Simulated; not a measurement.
# C: symmetry broken, then relaxed

The task, for C: relax the cell and break the symmetry and see whether a relaxation comes back.

Computed with an electronic-structure code (DFT r2SCAN, scalar-relativistic, plane waves, PAW, unless a step's input says otherwise).

### 1 Starting point

The structure is orthorhombic, space group Cmmm (No. 65). Conventional cell: a = 4.230 Å, b = 8.719 Å, c = 2.500 Å, α = 90.00°, β = 90.00°, γ = 90.00°. C (site symmetry m) is surrounded by 4 C at 1.52 to 1.57 Å. Around C (site symmetry m) lie 4 C at 1.52 to 1.56 Å.

Coordinates:

```cif
data_structure
_symmetry_space_group_name_H-M 'P 1'
_symmetry_Int_Tables_number 1
_cell_length_a 4.8454
_cell_length_b 4.8454
_cell_length_c 2.4996
_cell_angle_alpha 90.000
_cell_angle_beta 90.000
_cell_angle_gamma 128.233
_cell_volume 46.10
loop_
_atom_site_label
_atom_site_type_symbol
_atom_site_fract_x
_atom_site_fract_y
_atom_site_fract_z
_atom_site_occupancy
C1 C 0.64822 0.98139 0.00000 1
C2 C 0.35178 0.01861 0.00000 1
C3 C 0.01861 0.35178 0.00000 1
C4 C 0.98139 0.64822 0.00000 1
C5 C 0.40473 0.22637 0.50000 1
C6 C 0.59527 0.77363 0.50000 1
C7 C 0.77363 0.59527 0.50000 1
C8 C 0.22637 0.40473 0.50000 1
```

Source of the structure: the Materials Project (structure only).

### 2 Probe: one point at the start

The input, input.yaml:

```yaml
crystal:
  lattice:
    - [2.115211275, -4.35931149, 0.0]
    - [2.115211275, 4.35931149, 0.0]
    - [0.0, 0.0, 2.49959613]
  atoms:
    - { symbol: C, position: [0.64821512, 0.98139076, 0.0] }
    - { symbol: C, position: [0.35178488, 0.01860924, 0.0] }
    - { symbol: C, position: [0.01860924, 0.35178488, 0.0] }
    - { symbol: C, position: [0.98139076, 0.64821512, 0.0] }
    - { symbol: C, position: [0.40472909, 0.226375, 0.5] }
    - { symbol: C, position: [0.59527091, 0.773625, 0.5] }
    - { symbol: C, position: [0.773625, 0.59527091, 0.5] }
    - { symbol: C, position: [0.226375, 0.40472909, 0.5] }
basis:
  ecutwfc: 500
kpoints:
  mp_grid: { grid: [6, 6, 8] }
hamiltonian:
  xc: r2scan
scf:
  occupations: { method: gaussian, width: 0.1 }
output:
  forces: true
  stress: true
  eigenvalues: true
```

Started as:

```
$ dft run input.yaml --threads 2 --pin off --max-ram 5120MiB --backend cpu --events-out ev --progress --plain --runs-dir out
```

What it wrote (excerpt; [...] marks lines left out):

```text
[...]
SCF converged after 7 iterations
Free energy (F): -2011.311102 eV
[...]
E sigma→0 (E₀):  -2011.311102 eV
Fermi energy:    15.046878 eV
[...]
--- Forces (eV/Å), atoms counted from 1 ---
  atom   1  C      0.00005364    -0.00467674     0.00000000
  atom   2  C     -0.00005364     0.00467674    -0.00000000
  atom   3  C     -0.00005364    -0.00467674    -0.00000000
  atom   4  C      0.00005364     0.00467674     0.00000000
  atom   5  C     -0.02890101    -0.01939021     0.00000000
  atom   6  C      0.02890101     0.01939021    -0.00000000
  atom   7  C      0.02890101    -0.01939021    -0.00000000
  atom   8  C     -0.02890101     0.01939021     0.00000000
[...]
--- Stress (GPa, compression-positive) ---
        3.254469      -0.000000       0.000000
       -0.000000       3.009141      -0.000000
        0.000000      -0.000000       2.818412
  P = ⅓ Tr σ = 3.0273 GPa (30.273 kbar)
--- Band table (eV; the first three rows and the last of 65) ---
  k-point 0: bands = ["-9.6786", "-4.2901", "-2.9980", "-2.8315", "-2.2460", "0.3299", "1.8044", "6.4533", "8.4714", "8.5404", "9.0974", "9.8265", "10.9571", "11.0920", "11.2748", "11.9288", "18.1056", "18.3598", "18.5756", "18.7844", "21.7887", "22.5014", "23.0201"]
[...]
```

Wall time 4.9 s (2 threads of Intel Xeon Platinum 8259CL at 2.50GHz (Skylake/Cascade Lake), shared host); peak memory 0.53 GiB.

From the probe: pressure 3.0 GPa, largest force 0.03 eV/Å, gap on this mesh 3.68 eV. By this gap the next run takes a mesh of 6×6×10 and a smearing of 0.02 eV.

### 3 The relaxation

input.yaml, as its differences from that of step 2:

```diff
@@ -17,3 +17,3 @@
 kpoints:
-  mp_grid: { grid: [6, 6, 8] }
+  mp_grid: { grid: [6, 6, 10] }
 hamiltonian:
@@ -21,3 +21,3 @@
 scf:
-  occupations: { method: gaussian, width: 0.1 }
+  occupations: { method: gaussian, width: 0.02 }
 output:
@@ -26 +26,10 @@
   eigenvalues: true
+  write_density: true
+  write_potential: true
+  elf: true
+  volumetric_format: npy
+relax:
+  adjacent_minimum: "off"
+  f_tol: 0.005
+  max_steps: 80
+  cell: { stress_tol: 0.05 }
```

Started as:

```
$ dft run input.yaml --threads 2 --pin off --max-ram 5120MiB --backend cpu --events-out ev --progress --plain --runs-dir out
```

What it wrote:

```text
Warning: RAYON_NUM_THREADS=2 ignored (pool sized by the plan → 2); use --threads N
Engine: dft, x86_64-unknown-linux-gnu
Pseudopotentials: kind: paw
Pseudopotential: C, paw, valence charge 4, recommended cutoff 500 eV (meta_gga), C.paw
Functional definition: r2SCAN
  parameter k0 = 0.174
  parameter k1 = 0.065
  parameter a1 = 4.9479
  exchange = r2scan_x(k0 = k0, k1 = k1, a1 = a1)
  correlation = r2scan_c
Crystal: 8 atoms, lattice volume = 46.097 Å³
Basis set: ecut = 500 eV, 1157 PW (Γ), exchange–correlation on 144×144×80 points (64 copies of the dense FFT grid, shifted against one another)
Bands: 24, of which v1, the nominal top of the filled ones, is band 16 counted from 1 (15 counted from 0)
Symmetry: 8 space group operations
Space group: Cmmm (ITA 65), of the structure as read, at distance tolerance 3.6e-5 Å
k-points: 78 of 360
Non-local potential: C, projectors of the file, l = 0: 2, l = 1: 2, l = 2: 1
PAW form: soft (Blöchl's): semilocal exchange-correlation on the pseudo side does not see the compensation charge
PAW frozen core: C, regenerated for the run's functional (the file was generated under x = pbe(κ = 0.804, μ = 0.2195149727645171), c = pbe(β = 0.06672455060314922))
PAW one-centre angular grid: C, 302 points (default); XC on 239 of its mesh's 2573 points in the sphere
Initial density: superposition of atomic densities (neutral atoms: chi_scale 0, normalization atom), corrected by the library's trained network
Initial wavefunctions: pseudopotential atomic-orbital guess
Functional: x = r2scan, c = r2scan; τ floored in thin density (d = 2e-4 eV/Å³)
SCF iter   1: F=—  HF=-2011.084047 eV  |F-HF|=—  |Δ(HF+E_count)|=         —  Δρ=9.57e-3  dr2=1.41e-2  dr2_τ=1.55e0  ethr=1.77e-3  ⟨swp⟩=6.1  Hψ=9455  notcnv=0  defer=6
preconditioner: auto → none  [insulator: Δε(μ)=3.502 eV  Ē_g=17.708 eV  σ=0.020 eV  W_gap=1.00  n_scr=8 (ndim 8)  ℏωp=30.9 eV  f_vac=0.000  D(μ)=0.00/eV (n_scr^D=0)  ε∞_Penn≈4.1]
SCF iter   2: F=—  HF=-2011.311204 eV  |F-HF|=—  |Δ(HF+E_count)|=   2.27e-1  Δρ=5.80e-3  dr2=4.54e-3  dr2_τ=2.60e-4  ethr=4.40e-5  ⟨swp⟩=3.0  Hψ=4546  notcnv=0  defer=206
SCF iter   3: F=—  HF=-2011.311890 eV  |F-HF|=—  |Δ(HF+E_count)|=   6.86e-4  Δρ=1.11e-3  dr2=8.51e-4  dr2_τ=6.66e-5  ethr=1.42e-5  ⟨swp⟩=2.4  Hψ=3118  notcnv=0  defer=206
SCF iter   4: F=—  HF=-2011.311734 eV  |F-HF|=—  |Δ(HF+E_count)|=   1.57e-4  Δρ=4.94e-4  dr2=1.18e-4  dr2_τ=1.42e-5  ethr=2.66e-6  ⟨swp⟩=2.1  Hψ=2785  notcnv=0  defer=206
SCF iter   5: F=—  HF=-2011.311710 eV  |F-HF|=—  |Δ(HF+E_count)|=   2.33e-5  Δρ=1.59e-4  dr2=4.39e-6  dr2_τ=4.01e-7  ethr=3.70e-7  ⟨swp⟩=2.0  Hψ=2434  notcnv=0  defer=206
SCF iter   6: F=—  HF=-2011.311711 eV  |F-HF|=—  |Δ(HF+E_count)|=   8.15e-7  Δρ=3.33e-5  dr2=2.11e-7  dr2_τ=3.14e-8  ethr=1.37e-8  ⟨swp⟩=2.0  Hψ=2867  notcnv=0  defer=206
SCF iter   7: F=-2011.311711 eV  HF=-2011.311711 eV  |F-HF|=5.81e-9  |Δ(HF+E_count)|=   4.32e-8  Δρ=5.48e-6  dr2=1.26e-8  dr2_τ=7.18e-10  ethr=3.13e-10  ⟨swp⟩=14.6  Hψ=12914  notcnv=0
SCF 1 converged in 7 iterations: F = -2011.311711 eV  dr2 = 1.26e-8
relax step   1: F+E_penalty+E_count = -2011.31171124 eV  Δ(F+E_penalty+E_count) = +0.000e0 eV  max|allowed force component| = 2.864e-2 eV/Å  Δτ_max = 0.0000 Å  P = +3.027 GPa  Ω = 46.097 Å³  (7 SCF iters, dr2 threshold 1.00e-7 eV, accepted)
Crystal: 8 atoms, lattice volume = 46.294 Å³
Basis set: ecut = 500 eV, 1161 PW (Γ), exchange–correlation on 144×144×80 points (64 copies of the dense FFT grid, shifted against one another)
Initial density: handed on by an earlier stage of this run
Initial wavefunctions: those handed on with the density
iter 1 solved again at ethr=1.52e-6 eV; its pass at ethr=3.10e-3 eV (dr2=4.86e-4 eV) is discarded
SCF iter   1: F=—  HF=-2011.313911 eV  |F-HF|=—  |Δ(HF+E_count)|=         —  Δρ=1.02e-3  dr2=4.39e-4  dr2_τ=4.61e-4  ethr=1.52e-6  ⟨swp⟩=2.3  Hψ=10634  notcnv=0
preconditioner: auto → none  [insulator: Δε(μ)=3.544 eV  Ē_g=17.624 eV  σ=0.020 eV  W_gap=1.00  n_scr=8 (ndim 8)  ℏωp=30.9 eV  f_vac=0.000  D(μ)=0.00/eV (n_scr^D=0)  ε∞_Penn≈4.1]
SCF iter   2: F=—  HF=-2011.314207 eV  |F-HF|=—  |Δ(HF+E_count)|=   2.96e-4  Δρ=4.28e-4  dr2=7.69e-5  dr2_τ=2.63e-6  ethr=1.37e-6  ⟨swp⟩=2.0  Hψ=2948  notcnv=0
SCF iter   3: F=—  HF=-2011.314197 eV  |F-HF|=—  |Δ(HF+E_count)|=   9.93e-6  Δρ=5.09e-5  dr2=1.83e-6  dr2_τ=1.49e-7  ethr=2.40e-7  ⟨swp⟩=2.9  Hψ=3396  notcnv=0
SCF iter   4: F=-2011.314197 eV  HF=-2011.314197 eV  |F-HF|=1.40e-7  |Δ(HF+E_count)|=   4.59e-7  Δρ=2.18e-5  dr2=2.36e-7  dr2_τ=2.42e-8  ethr=2.50e-9  ⟨swp⟩=12.2  Hψ=13987  notcnv=0
SCF 2 converged in 4 iterations: F = -2011.314197 eV  dr2 = 2.36e-7
relax step   2: F+E_penalty+E_count = -2011.31419652 eV  Δ(F+E_penalty+E_count) = -2.485e-3 eV  max|allowed force component| = 2.259e-2 eV/Å  Δτ_max = 0.0002 Å  P = +1.155 GPa  Ω = 46.294 Å³  energy of the carried Pulay correction = -8.728e-5 eV  (4 SCF iters, dr2 threshold 8.00e-7 eV, accepted)
Crystal: 8 atoms, lattice volume = 46.418 Å³
Basis set: ecut = 500 eV, 1165 PW (Γ), exchange–correlation on 144×144×80 points (64 copies of the dense FFT grid, shifted against one another)
iter 1 solved again at ethr=6.09e-7 eV; its pass at ethr=3.10e-3 eV (dr2=1.95e-4 eV) is discarded
SCF iter   1: F=—  HF=-2011.314475 eV  |F-HF|=—  |Δ(HF+E_count)|=         —  Δρ=6.38e-4  dr2=1.75e-4  dr2_τ=1.88e-4  ethr=6.09e-7  ⟨swp⟩=2.2  Hψ=10622  notcnv=0
preconditioner: auto → none  [insulator: Δε(μ)=3.559 eV  Ē_g=17.593 eV  σ=0.020 eV  W_gap=1.00  n_scr=8 (ndim 8)  ℏωp=30.8 eV  f_vac=0.000  D(μ)=0.00/eV (n_scr^D=0)  ε∞_Penn≈4.1]
SCF iter   2: F=—  HF=-2011.314593 eV  |F-HF|=—  |Δ(HF+E_count)|=   1.18e-4  Δρ=2.67e-4  dr2=3.01e-5  dr2_τ=1.06e-6  ethr=5.48e-7  ⟨swp⟩=2.0  Hψ=3000  notcnv=0
SCF iter   3: F=—  HF=-2011.314590 eV  |F-HF|=—  |Δ(HF+E_count)|=   3.01e-6  Δρ=5.07e-5  dr2=2.14e-6  dr2_τ=1.77e-7  ethr=9.41e-8  ⟨swp⟩=2.8  Hψ=3417  notcnv=0
SCF iter   4: F=-2011.314590 eV  HF=-2011.314590 eV  |F-HF|=6.67e-8  |Δ(HF+E_count)|=   5.83e-7  Δρ=1.73e-5  dr2=1.30e-7  dr2_τ=1.40e-8  ethr=2.50e-9  ⟨swp⟩=11.8  Hψ=13853  notcnv=0
SCF 3 converged in 4 iterations: F = -2011.314590 eV  dr2 = 1.30e-7
relax step   3: F+E_penalty+E_count = -2011.31458966 eV  Δ(F+E_penalty+E_count) = -3.931e-4 eV  max|allowed force component| = 3.596e-3 eV/Å  Δτ_max = 0.0003 Å  P = -0.017 GPa  Ω = 46.418 Å³  energy of the carried Pulay correction = -1.420e-4 eV  (4 SCF iters, dr2 threshold 8.00e-7 eV, accepted)
Crystal: 8 atoms, lattice volume = 46.420 Å³
iter 1 solved again at ethr=6.16e-9 eV; its pass at ethr=3.10e-3 eV (dr2=1.97e-6 eV) is discarded
SCF iter   1: F=—  HF=-2011.314596 eV  |F-HF|=—  |Δ(HF+E_count)|=         —  Δρ=9.65e-5  dr2=1.75e-6  dr2_τ=1.75e-6  ethr=6.16e-9  ⟨swp⟩=2.7  Hψ=10999  notcnv=0
preconditioner: auto → none  [insulator: Δε(μ)=3.560 eV  Ē_g=17.594 eV  σ=0.020 eV  W_gap=1.00  n_scr=8 (ndim 8)  ℏωp=30.8 eV  f_vac=0.000  D(μ)=0.00/eV (n_scr^D=0)  ε∞_Penn≈4.1]
SCF iter   2: F=—  HF=-2011.314598 eV  |F-HF|=—  |Δ(HF+E_count)|=   1.50e-6  Δρ=4.70e-5  dr2=3.50e-7  dr2_τ=2.17e-8  ethr=5.47e-9  ⟨swp⟩=2.7  Hψ=3134  notcnv=0
SCF iter   3: F=—  HF=-2011.314598 eV  |F-HF|=—  |Δ(HF+E_count)|=   1.46e-7  Δρ=1.62e-5  dr2=1.47e-7  dr2_τ=1.34e-8  ethr=3.97e-10  ⟨swp⟩=10.7  Hψ=11737  notcnv=0
SCF iter   4: F=-2011.314598 eV  HF=-2011.314598 eV  |F-HF|=3.30e-10  |Δ(HF+E_count)|=   2.52e-8  Δρ=3.88e-6  dr2=3.81e-9  dr2_τ=2.71e-10  ethr=3.97e-10  ⟨swp⟩=9.1  Hψ=10026  notcnv=0
SCF 4 converged in 4 iterations: F = -2011.314598 eV  dr2 = 3.81e-9
relax step   4: F+E_penalty+E_count = -2011.31459785 eV  Δ(F+E_penalty+E_count) = -8.188e-6 eV  max|allowed force component| = 5.189e-3 eV/Å  Δτ_max = 0.0002 Å  P = -0.029 GPa  Ω = 46.420 Å³  energy of the carried Pulay correction = -1.431e-4 eV  (4 SCF iters, dr2 threshold 1.27e-7 eV, accepted)
Crystal: 8 atoms, lattice volume = 46.417 Å³
iter 1 solved again at ethr=9.67e-10 eV; its pass at ethr=3.10e-3 eV (dr2=3.09e-7 eV) is discarded
SCF iter   1: F=—  HF=-2011.314604 eV  |F-HF|=—  |Δ(HF+E_count)|=         —  Δρ=3.36e-5  dr2=2.63e-7  dr2_τ=4.61e-7  ethr=9.67e-10  ⟨swp⟩=3.1  Hψ=10958  notcnv=0
preconditioner: auto → none  [insulator: Δε(μ)=3.561 eV  Ē_g=17.595 eV  σ=0.020 eV  W_gap=1.00  n_scr=8 (ndim 8)  ℏωp=30.8 eV  f_vac=0.000  D(μ)=0.00/eV (n_scr^D=0)  ε∞_Penn≈4.1]
SCF iter   2: F=-2011.314604 eV  HF=-2011.314604 eV  |F-HF|=5.14e-9  |Δ(HF+E_count)|=   2.98e-7  Δρ=1.57e-5  dr2=4.89e-8  dr2_τ=2.38e-9  ethr=1.67e-10  ⟨swp⟩=8.0  Hψ=12242  notcnv=0
SCF 5 converged in 2 iterations: F = -2011.314604 eV  dr2 = 4.89e-8
relax step   5: F+E_penalty+E_count = -2011.31460408 eV  Δ(F+E_penalty+E_count) = -6.229e-6 eV  max|allowed force component| = 1.166e-4 eV/Å  Δτ_max = 0.0001 Å  P = +0.000 GPa  Ω = 46.417 Å³  energy of the carried Pulay correction = -1.415e-4 eV  (2 SCF iters, dr2 threshold 5.35e-8 eV, accepted)
Initial wavefunctions: pseudopotential atomic-orbital guess (no wavefunctions were taken with the density)
iter 1 solved again at ethr=1.22e-8 eV; its pass at ethr=3.10e-3 eV (dr2=3.90e-6 eV) is discarded
SCF iter   1: F=—  HF=-2011.314741 eV  |F-HF|=—  |Δ(HF+E_count)|=         —  Δρ=2.13e-5  dr2=5.53e-8  dr2_τ=2.47e-8  ethr=1.22e-8  ⟨swp⟩=4.1  Hψ=15500  notcnv=0
SCF iter   2: F=—  HF=-2011.314741 eV  |F-HF|=—  |Δ(HF+E_count)|=   2.56e-7  Δρ=1.06e-5  dr2=1.24e-8  dr2_τ=2.21e-9  ethr=1.73e-10  ⟨swp⟩=2.2  Hψ=2594  notcnv=0
SCF iter   3: F=—  HF=-2011.314741 eV  |F-HF|=—  |Δ(HF+E_count)|=   1.99e-8  Δρ=3.00e-6  dr2=6.82e-9  dr2_τ=5.25e-10  ethr=3.87e-11  ⟨swp⟩=2.1  Hψ=3020  notcnv=0
SCF iter   4: F=-2011.314741 eV  HF=-2011.314741 eV  |F-HF|=5.68e-11  |Δ(HF+E_count)|=   1.49e-9  Δρ=5.95e-7  dr2=4.23e-11  dr2_τ=6.29e-12  ethr=1.00e-12  ⟨swp⟩=6.2  Hψ=10200  notcnv=0
SCF 6 converged in 4 iterations: F = -2011.314741 eV  dr2 = 4.23e-11
relax step   6: F+E_penalty+E_count = -2011.31474133 eV  Δ(F+E_penalty+E_count) = -1.373e-4 eV  max|allowed force component| = 1.234e-4 eV/Å  Δτ_max = 0.0000 Å  P = -0.005 GPa  Ω = 46.417 Å³  stress off target by 9.68e-3 GPa  SCF on the basis re-selected at this cell (its energy is not comparable with the rows above)  (4 SCF iters)
basis re-selected at this cell: Δ(F+E_penalty+E_count) = -1.373e-4 eV, ΔP = -0.005 GPa vs the last step (what re-selecting the basis moved, of the pressure what is left beyond the Pulay correction that the steps carried, after the strain that the cell walked since its last selection, with what the two solves' SCF thresholds leave and, on support functions, any second-order correction that the steps lacked; it is no measure of the basis error at this ecutwfc). This SCF's stress stands 9.68e-3 GPa from its target on what of the cell is left free (relax.cell.stress_tol is 5.00e-2 GPa) and its largest allowed force component is 1.23e-4 eV/Å (relax.f_tol is 5.00e-3 eV/Å): within both
SCF converged after 4 iterations
Free energy (F): -2011.314741 eV
Harris-Foulkes:  -2011.314741 eV  (|F-HF|=5.68e-11)
Internal energy: -2011.314741 eV  (E = F + TS)
E sigma→0 (E₀):  -2011.314741 eV
Fermi energy:    14.861759 eV
--- Per-component energies (eV) ---
  E_band       = 110.025380
  E_kinetic    = 736.002817
  E_local      = -528.254896  (includes V_loc(G=0)·N_el)
  E_nonlocal   = 210.534057
  E_hartree    = 122.772654
  E_xc         = -383.064013
  E_vxc        = -529.468376  (∫ρ·V_xc dr)
  E_paw        = -805.644528  (= ΣΔE_a)
  E_vpaw       = -52.386799  (= ΣTr[D̂ρ^β])
  E_aug_tail   = 0.000034  (compensation charges beyond the density's cutoff)
  E_vtau       = 28.053171  (kinetic-family band-sum trace: ∫τ·v_τ [+ j·A + Jᵃ·Aᵃ] dr)
  E_ewald      = -1363.462676
  E_core_change = -0.198190  (= ΣΔE_core)
  E_smearing   = -0.000000  (= −TS)
  E_closure    = 0.000000  (closes the sum)
  Σ components = -2011.314741   (vs F -2011.314741, Δ=0.00e0)
--- Forces (eV/Å), atoms counted from 1 ---
  atom   1  C      0.00012343     0.00009820     0.00000000
  atom   2  C     -0.00012343    -0.00009820    -0.00000000
  atom   3  C     -0.00012343     0.00009820     0.00000000
  atom   4  C      0.00012343    -0.00009820    -0.00000000
  atom   5  C     -0.00004845    -0.00007412     0.00000000
  atom   6  C      0.00004845     0.00007412    -0.00000000
  atom   7  C      0.00004845    -0.00007412    -0.00000000
  atom   8  C     -0.00004845     0.00007412     0.00000000
  max |Σ_I F_I| component: 1.39e-17 eV/Å
--- Stress (GPa, compression-positive) ---
       -0.009678       0.000000       0.000000
        0.000000      -0.005451      -0.000000
        0.000000      -0.000000       0.001489
  P = ⅓ Tr σ = -0.0045 GPa (-0.045 kbar)
--- Band table (eV; the first three rows and the last of 78) ---
  k-point 0: bands = ["-9.7068", "-4.3551", "-3.0410", "-2.9107", "-2.3257", "0.2790", "1.7592", "6.3756", "8.3630", "8.4249", "9.0027", "9.7232", "10.8410", "10.9868", "11.1585", "11.8228", "17.9674", "18.2377", "18.4299", "18.6231", "21.5935", "22.3298", "22.8697", "23.2883"]
  k-point 1: bands = ["-9.5144", "-4.1744", "-2.9248", "-2.7357", "-2.1511", "0.4475", "1.9468", "5.3777", "8.3368", "8.3388", "8.6951", "8.7823", "10.1769", "10.4220", "10.8114", "11.5968", "18.0645", "18.7452", "18.9341", "19.2738", "21.4278", "22.7781", "22.7814", "23.8762"]
  k-point 2: bands = ["-8.9405", "-3.6342", "-2.6516", "-2.2137", "-1.6292", "0.9279", "2.4765", "3.3715", "6.7919", "7.3929", "7.7000", "7.7621", "9.3871", "9.4688", "10.1172", "10.8938", "17.9956", "19.3443", "19.5964", "20.5899", "22.1001", "22.9162", "24.3505", "25.1330"]
  k-point 77: bands = ["-4.6451", "-4.3196", "-2.3898", "-2.0734", "0.0389", "0.4431", "3.1218", "3.4573", "4.6008", "4.7493", "6.5436", "7.1689", "7.3274", "7.3999", "7.6488", "7.6727", "17.4812", "17.7026", "18.3868", "19.1727", "23.1131", "23.2853", "24.7453", "25.9628"]
--- Relaxed structure (5 steps of the walk, 5 accepted, 1 SCFs on fresh bases) ---
  F+E_penalty+E_count = -2011.31474133 eV   max|allowed force component| = 1.234e-4 eV/Å   (the final SCF, on the basis selected at the relaxed cell)
  cell:  # Å, volume = 46.4166 Å³
    - [2.1205985466642767, -4.369458240105947, -5.908944103123996e-34]
    - [2.1205985466642767, 4.369458240105947, -4.8845211977398705e-34]
    - [-7.384414809431027e-34, 2.9369816032365193e-35, 2.504708592727361]
  atoms:
    - { symbol: C, position: [0.6481731445016505, 0.9813388587920211, -6.0187362025181964e-37] }
    - { symbol: C, position: [0.3518268554983496, 0.018661141207979015, 1.5048833289669314e-35] }
    - { symbol: C, position: [0.018661141207979015, 0.3518268554983496, -1.0293343273330112e-34] }
    - { symbol: C, position: [0.9813388587920211, 0.6481731445016505, 1.0534137912535352e-34] }
    - { symbol: C, position: [0.4047354044529305, 0.2263276524425883, 0.5000000000000001] }
    - { symbol: C, position: [0.5952645955470697, 0.7736723475574119, 0.5000000000000001] }
    - { symbol: C, position: [0.7736723475574119, 0.5952645955470697, 0.5000000000000001] }
    - { symbol: C, position: [0.2263276524425883, 0.4047354044529305, 0.5000000000000001] }
```

Run time: 35 s. Hardware: 2 threads of Intel Xeon Platinum 8259CL at 2.50GHz (Skylake/Cascade Lake), shared host; peak memory 0.58 GiB.

Step by step:

| step | energy from step 1 (eV/cell) | largest force component (eV/Å) | pressure (GPa) | volume (Å³) |
| --- | --- | --- | --- | --- |
| 1 | 0.0000 | 0.0286 | 3.03 | 46.10 |
| 2 | -0.0025 | 0.0226 | 1.15 | 46.29 |
| 3 | -0.0029 | 0.0036 | -0.02 | 46.42 |
| 4 | -0.0029 | 0.0052 | -0.03 | 46.42 |
| 5 | -0.0029 | 0.0001 | 0.00 | 46.42 |
| 6 | -0.0030 | 0.0001 | 0.00 | 46.42 |

Step 1 is the start. Step 6 repeats the geometry before it on a plane-wave basis chosen anew for that cell, so its energy need not be comparable with the rows above.

Lengths and angles in the start's conventional setting:

|  | before | after | change |
| --- | --- | --- | --- |
| a (Å) | 4.230 | 4.241 | +0.3 % |
| b (Å) | 8.719 | 8.739 | +0.2 % |
| c (Å) | 2.500 | 2.505 | +0.2 % |
| volume (Å³/atom) | 5.76 | 5.80 | +0.7 % |
| shortest distance (Å) | 1.524 | 1.527 | +0.2 % |
| space group (0.01 Å) | Cmmm | Cmmm | same |

Forces and stress were held to the start's 8 operations: a distortion of lower symmetry was not tested.

The maps below are laid out on this run's own conventional cell (a, b, c = 4.241, 8.739, 2.505 Å).

Density in a lattice plane of the grid's cell (edges 4.24 and 8.74 Å, at 0.500 of the third edge), which holds C.

Ten even steps from '0' (0.08 e/Å³) to '9' (1.79 e/Å³):
```
003897579830
014999899941
013664346631
001110001110
000000000000
001110001110
346631013664
899941014999
579830003897
248720002784
579830003897
899941014999
346631013664
001110001110
000000000000
001110001110
013664346631
014999899941
003897579830
002784248720
```
Columns run along the first of these edges and rows up along the second, over one cell in 12 and 20 even steps from the bottom left corner. Atoms in the plane (fractional): C at (0.32, 0.91), C at (0.82, 0.41), C at (0.18, 0.59), C at (0.68, 0.09), C at (0.18, 0.41), C at (0.68, 0.91), C at (0.32, 0.09), C at (0.82, 0.59).

ELF in the same plane.

Ten even steps from '0' (0.02) to '9' (0.94):
```
026646764662
025207970252
015656865651
001221112210
000000000000
112210001221
865651015656
970252025207
764662026646
159972027995
764662026646
970252025207
865651015656
112210001221
000000000000
001221112210
015656865651
025207970252
026646764662
027995159972
```
Columns run along the first of these edges and rows up along the second, over one cell in 12 and 20 even steps from the bottom left corner. Atoms in the plane (fractional): C at (0.32, 0.91), C at (0.82, 0.41), C at (0.18, 0.59), C at (0.68, 0.09), C at (0.18, 0.41), C at (0.68, 0.91), C at (0.32, 0.09), C at (0.82, 0.59).

Both are smooth fields of the valence electrons: close to the nuclei they are not physical.

The highest ELF values outside the cores: 0.95 on the C–C line, 0.8 Å from C.

(Continued in part 2 of 3.)
